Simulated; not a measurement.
# ClGaHO radical: one molecule under many settings

Aim: run ClGaHO radical under a spread of inputs, and see what each costs and gives.

Method: the settings change from run to run; program: unnamed code, Gaussian basis.

### 1 The geometry

The geometry comes from an earlier relaxation with PBE0-D4 in a triple-zeta def2 set; it is a stationary point.

4 atoms, charge 0, spin multiplicity 2.

Atoms are counted from 1 here; the program's logs count them from 0.

Bond lengths: O1–Ga2 1.796 Å, Ga2–Cl3 2.128 Å, Ga2–H4 1.543 Å. Angles: O1–Ga2–Cl3 112.7°, O1–Ga2–H4 122.7°, Cl3–Ga2–H4 124.6°.

### 2 wB97X-V/aug-cc-pVTZ

Options: a grid of angular degree 47.

Contents of in.yaml:

```yaml
crystal:
  periodic: [false, false, false]
  atoms:
    - {symbol: O, position_ang: [-1.739834, -0.117749, -0.212241]}
    - {symbol: Ga, position_ang: [0.030907, 0.144264, -0.061166]}
    - {symbol: Cl, position_ang: [1.050733, -1.557300, 0.708767]}
    - {symbol: H, position_ang: [0.713694, 1.470485, -0.455661]}
basis:
  gaussian: {orbitals: aug-cc-pVTZ, final_grid: {core_spheres: 20, valence_spheres: 16, degree: 47}}
magnetization: {spin_polarized: true, initial_magnetization: 1}
hamiltonian: {xc: {name: wB97X-V}}
output: {forces: true}
```

Command:

```console
> dft run in.yaml --threads 2 --pin off --events-out ev --progress --plain --max-ram 22528MiB --backend cpu
```

Output:

```text
Functional definition: wB97X-V
  name "wB97X-V"
  cite "Mardirossian & Head-Gordon, Phys. Chem. Chem. Phys. 16, 9904 (2014) doi:10.1039/C3CP54374A"
  cite "Becke, J. Chem. Phys. 107, 8554 (1997) doi:10.1063/1.475007"
  cite "Vydrov & Van Voorhis, J. Chem. Phys. 133, 244103 (2010) doi:10.1063/1.3521275"
  parameter omega = 0.3/bohr
  parameter cx = 0.167
  parameter cx1 = 0.603
  parameter cx2 = 1.194
  parameter css0 = 0.556
  parameter css1 = -0.257
  parameter cos0 = 1.219
  parameter cos1 = -1.850
  parameter b = 6.0
  parameter c = 0.01
  exchange = spin_sum(e_x_unif_sr(omega)*poly(b97_u_x, 1 - cx, cx1, cx2)) + cx*exact_x_sr(omega) + exact_x_lr(omega)
  correlation = spin_sum(e_c_pw_same_spin*poly(b97_u_same, css0, css1))
      + integral(e_c_pw_opposite_spin*poly(b97_u_opposite, cos0, cos1)) + vv10(b, c)
1115 factors; their error is unknown
275 factors; integrals over basis functions are off by at most 2.3e-5 eV
mean field evaluation 1: about -66945.6159 eV, gradient 5.0e1 eV
mean field evaluation 2: about -66852.0972 eV, gradient 1.3e2 eV
mean field evaluation 4: about -66957.3361 eV, gradient 1.0e1 eV
mean field evaluation 8: about -66958.4858 eV, gradient 8.4e-1 eV
mean field evaluation 16: about -66958.7264 eV, gradient 1.7e-2 eV
mean field evaluation 32: about -66958.7264 eV, gradient 3.8e-5 eV
mean field -66958.72643964 eV, -2460.6878104018 hartree, gradient 1.2e-5 eV, S^2 0.754181; 4 other end points of the search recorded, 0 dependent functions left out
the calculation of the forces begins
reference -66958.72643723 eV, -2460.6878103134 hartree; 29, 28 occupied and 149, 150 virtual orbitals, 1115 factors
Total energy: -66958.72643723 eV, -2460.6878103134 hartree
Atom 0 at    -1.739834    -0.117749    -0.212241 Å, force    -0.005618    -0.001557     0.000369 eV/Å
Atom 1 at     0.030907     0.144264    -0.061166 Å, force     0.082870     0.089248    -0.023243 eV/Å
Atom 2 at     1.050733    -1.557300     0.708767 Å, force    -0.016285     0.016140    -0.007724 eV/Å
Atom 3 at     0.713694     1.470485    -0.455661 Å, force    -0.060966    -0.103830     0.030598 eV/Å
Dipole moment:     0.227131     0.356910    -0.099600 e Å
```

Wall time 28 s (2 threads of AMD EPYC 7R13, shared host); peak memory 1 GiB.

Largest force 0.124 eV/Å, dipole 2.09 D, ⟨S²⟩ 0.754.

### 3 r2SCAN/aug-pcseg-2

Options: D3(BJ) dispersion, relativity set to none.

Edit in.yaml of step 2 so:

```diff
@@ -8,5 +8,5 @@
 basis:
-  gaussian: {orbitals: aug-cc-pVTZ, final_grid: {core_spheres: 20, valence_spheres: 16, degree: 47}}
+  gaussian: {orbitals: aug-pcseg-2}
 magnetization: {spin_polarized: true, initial_magnetization: 1}
-hamiltonian: {xc: {name: wB97X-V}}
+hamiltonian: {xc: {name: r2SCAN}, dispersion: d3bj, pseudopotentials: {relativity: none}}
 output: {forces: true}
```

Launched as before.

Output:

```text
Warning: the engine holds no damping parameters fitted to this dispersion correction and functional, so the run takes those fitted to r2scan beside the three-body term, which d3bj leaves out (hamiltonian.dispersion, under Limitations)
Functional definition: r2SCAN
  name "r2SCAN"
  cite "Furness, Kaplan, Ning, Perdew & Sun, J. Phys. Chem. Lett. 11, 8208 (2020) doi:10.1021/acs.jpclett.0c02405"
  cite "Furness, Kaplan, Ning, Perdew & Sun, J. Phys. Chem. Lett. 11, 9248 (2020) doi:10.1021/acs.jpclett.0c03077"
  parent r2scan
  parameter k0 = 0.174
  parameter k1 = 0.065
  parameter a1 = 4.9479
  exchange = r2scan_x(k0 = k0, k1 = k1, a1 = a1)
  correlation = r2scan_c
1021 factors; their error is unknown
mean field evaluation 1: about -66945.4199 eV, gradient 6.0e1 eV
mean field evaluation 2: about -66703.0447 eV, gradient 1.5e2 eV
mean field evaluation 4: about -66958.3521 eV, gradient 3.4e1 eV
mean field evaluation 8: about -66964.1726 eV, gradient 8.7e-1 eV
mean field evaluation 16: about -66964.1448 eV, gradient 2.8e-3 eV
mean field evaluation 32: about -66964.1193 eV, gradient 2.4e0 eV
mean field -66964.14483471 eV, -2460.8869327479 hartree, gradient 1.4e-5 eV, S^2 0.756238; 2 other end points of the search recorded, 0 dependent functions left out
the calculation of the forces begins
reference -66964.14486375 eV, -2460.8869338151 hartree; 29, 28 occupied and 149, 150 virtual orbitals, 1021 factors
Total energy: -66964.16117653 eV, -2460.8875332990 hartree
Atom 0 at    -1.739834    -0.117749    -0.212241 Å, force     0.137972     0.005454     0.017821 eV/Å
Atom 1 at     0.030907     0.144264    -0.061166 Å, force    -0.044899     0.104936    -0.046762 eV/Å
Atom 2 at     1.050733    -1.557300     0.708767 Å, force    -0.027693     0.027568    -0.013579 eV/Å
Atom 3 at     0.713694     1.470485    -0.455661 Å, force    -0.065380    -0.137958     0.042520 eV/Å
Dipole moment:     0.229832     0.335149    -0.091236 e Å
```

Wall time 18 s (2 threads of AMD EPYC 7R13, shared host); peak memory 0.53 GiB.

Largest force 0.158 eV/Å, dipole 2.00 D, ⟨S²⟩ 0.756.

### 4 B2PLYP/def2-mTZVP

This run has relativity set to none.

Edit in.yaml of step 3 so:

```diff
@@ -8,5 +8,4 @@
 basis:
-  gaussian: {orbitals: aug-pcseg-2}
+  gaussian: {orbitals: def2-mTZVP}
 magnetization: {spin_polarized: true, initial_magnetization: 1}
-hamiltonian: {xc: {name: r2SCAN}, dispersion: d3bj, pseudopotentials: {relativity: none}}
-output: {forces: true}
+hamiltonian: {xc: {name: B2PLYP}, pseudopotentials: {relativity: none}}
```

The command is unchanged.

Output:

```text
Functional definition: B2PLYP
  name "B2PLYP"
  cite "Grimme, J. Chem. Phys. 124, 034108 (2006) doi:10.1063/1.2148954"
  cite "Becke, Phys. Rev. A 38, 3098 (1988) doi:10.1103/PhysRevA.38.3098"
  cite "Lee, Yang & Parr, Phys. Rev. B 37, 785 (1988) doi:10.1103/PhysRevB.37.785"
  parameter a = 0.53
  parameter c = 0.27
  exchange = (1 - a)*b88_x + a*exact_x
  correlation = (1 - c)*lyp_c + c*(mp2_os + mp2_ss)
761 factors; integrals over basis functions are off by at most 7.8e-4 eV
mean field evaluation 1: about -66931.0295 eV, gradient 4.8e1 eV
mean field evaluation 2: about -66931.0357 eV, gradient 4.8e1 eV
mean field evaluation 4: about -66940.1834 eV, gradient 1.4e1 eV
mean field evaluation 8: about -66944.5219 eV, gradient 1.4e0 eV
mean field evaluation 16: about -66944.6662 eV, gradient 2.9e-2 eV
mean field evaluation 32: about -66944.6662 eV, gradient 1.6e-5 eV
mean field evaluation 64: about -66933.9342 eV, gradient 1.5e1 eV
mean field -66944.66623770 eV, -2460.1711075109 hartree, gradient 5.2e-6 eV, S^2 0.755893; 3 other end points of the search recorded, 0 dependent functions left out
15 core orbitals not correlated: weight in the atoms' cores, before any rotation towards them, 1.000 or more for the frozen orbitals, at most 0.000 for the correlated occupied ones
reference -66944.66637955 eV, -2460.1711127237 hartree; 14, 13 occupied and 56, 57 virtual orbitals, 761 factors
second order -16.12793231 eV of doubles, -0.00000000 eV of singles
Total energy: -66949.02092127 eV, -2460.3311391805 hartree
```

Wall time 7 s (2 threads of AMD EPYC 7R13, shared host).

⟨S²⟩ 0.756.

### 5 rPW86-PBE/cc-pVTZ-DK

Options: multiplicity 4, restricted open-shell orbitals, D3(BJ) dispersion.

Edit in.yaml of step 4 so:

```diff
@@ -8,4 +8,4 @@
 basis:
-  gaussian: {orbitals: def2-mTZVP}
-magnetization: {spin_polarized: true, initial_magnetization: 1}
-hamiltonian: {xc: {name: B2PLYP}, pseudopotentials: {relativity: none}}
+  gaussian: {orbitals: cc-pVTZ-DK}
+magnetization: {spin_polarized: false, initial_magnetization: 3}
+hamiltonian: {xc: {name: rPW86-PBE}, dispersion: d3bj}
```

Launched as before.

Output:

```text
Functional definition: rPW86-PBE
  name "rPW86-PBE"
  cite "Murray, Lee & Langreth, J. Chem. Theory Comput. 5, 2754 (2009) doi:10.1021/ct900365q"
  cite "Perdew, Burke & Ernzerhof, Phys. Rev. Lett. 77, 3865 (1996) doi:10.1103/PhysRevLett.77.3865"
  parent pbe
  exchange = rpw86_x
  correlation = pbe_c
875 factors; their error is unknown
mean field evaluation 1: about -67525.5899 eV, gradient 9.7e1 eV
mean field evaluation 2: about -67130.7906 eV, gradient 2.5e2 eV
mean field evaluation 4: about -67550.2055 eV, gradient 3.7e1 eV
mean field evaluation 8: about -67553.2482 eV, gradient 2.3e1 eV
mean field evaluation 16: about -67555.6806 eV, gradient 2.5e0 eV
mean field evaluation 32: about -67555.6974 eV, gradient 1.1e-3 eV
mean field evaluation 64: about -67555.2536 eV, gradient 8.9e0 eV
mean field evaluation 96: about -67552.1267 eV, gradient 9.7e0 eV
mean field evaluation 128: about -67555.1635 eV, gradient 5.9e0 eV
mean field evaluation 160: about -67507.7262 eV, gradient 7.2e1 eV
mean field evaluation 192: about -67551.7253 eV, gradient 3.1e1 eV
mean field evaluation 224: about -67555.3513 eV, gradient 9.5e0 eV
mean field evaluation 256: about -67555.3290 eV, gradient 5.2e0 eV
mean field -67555.69750191 eV, -2482.6260922989 hartree, gradient 2.8e-6 eV, S^2 3.750000; 19 other end points of the search recorded, 0 dependent functions left out
reference -67555.69760562 eV, -2482.6260961102 hartree; 30, 27 occupied and 91, 94 virtual orbitals, 875 factors
Total energy: -67555.75960772 eV, -2482.6283746453 hartree
Relativity: scalar
```

Wall time 51 s (2 threads of AMD EPYC 7R13, shared host).

### 6 rPW86-PBE/aug-cc-pVTZ

This run has restricted open-shell orbitals, a point charge of -1.00 e beside it, the search for lower states set to full.

Edit in.yaml of step 5 so:

```diff
@@ -8,4 +8,5 @@
 basis:
-  gaussian: {orbitals: cc-pVTZ-DK}
-magnetization: {spin_polarized: false, initial_magnetization: 3}
-hamiltonian: {xc: {name: rPW86-PBE}, dispersion: d3bj}
+  gaussian: {orbitals: aug-cc-pVTZ, point_charges: [{charge: -1.00, position_ang: [4.018, 0.142, -0.520]}]}
+magnetization: {spin_polarized: false, initial_magnetization: 1}
+hamiltonian: {xc: {name: rPW86-PBE}}
+scf: {lower_state_search: full}
```

The command is unchanged.

Output:

```text
Functional definition: rPW86-PBE
  name "rPW86-PBE"
  cite "Murray, Lee & Langreth, J. Chem. Theory Comput. 5, 2754 (2009) doi:10.1021/ct900365q"
  cite "Perdew, Burke & Ernzerhof, Phys. Rev. Lett. 77, 3865 (1996) doi:10.1103/PhysRevLett.77.3865"
  parent pbe
  exchange = rpw86_x
  correlation = pbe_c
1064 factors; their error is unknown
mean field evaluation 1: about -66980.6207 eV, gradient 9.7e1 eV
mean field evaluation 2: about -66707.8015 eV, gradient 2.3e2 eV
mean field evaluation 4: about -66966.0414 eV, gradient 1.2e2 eV
mean field evaluation 8: about -67001.8040 eV, gradient 5.9e0 eV
mean field evaluation 16: about -67000.8940 eV, gradient 1.6e1 eV
mean field evaluation 32: about -67002.0887 eV, gradient 5.6e-4 eV
mean field evaluation 64: about -67000.9226 eV, gradient 3.0e0 eV
mean field evaluation 96: about -66931.9608 eV, gradient 2.1e2 eV
mean field evaluation 128: about -66986.9226 eV, gradient 6.5e1 eV
mean field evaluation 160: about -67001.9907 eV, gradient 3.9e0 eV
mean field evaluation 192: about -67000.9464 eV, gradient 2.1e1 eV
mean field -67002.08867973 eV, -2462.2813433332 hartree, gradient 4.2e-6 eV, S^2 0.750000; 13 other end points of the search recorded, 0 dependent functions left out
reference -67002.08880343 eV, -2462.2813478792 hartree; 29, 28 occupied and 149, 150 virtual orbitals, 1064 factors
Total energy: -67002.08880343 eV, -2462.2813478792 hartree
```

It took 33 s on 2 threads of AMD EPYC 7R13, shared host; peak memory 0.63 GiB.

[end of part 1 of 2]
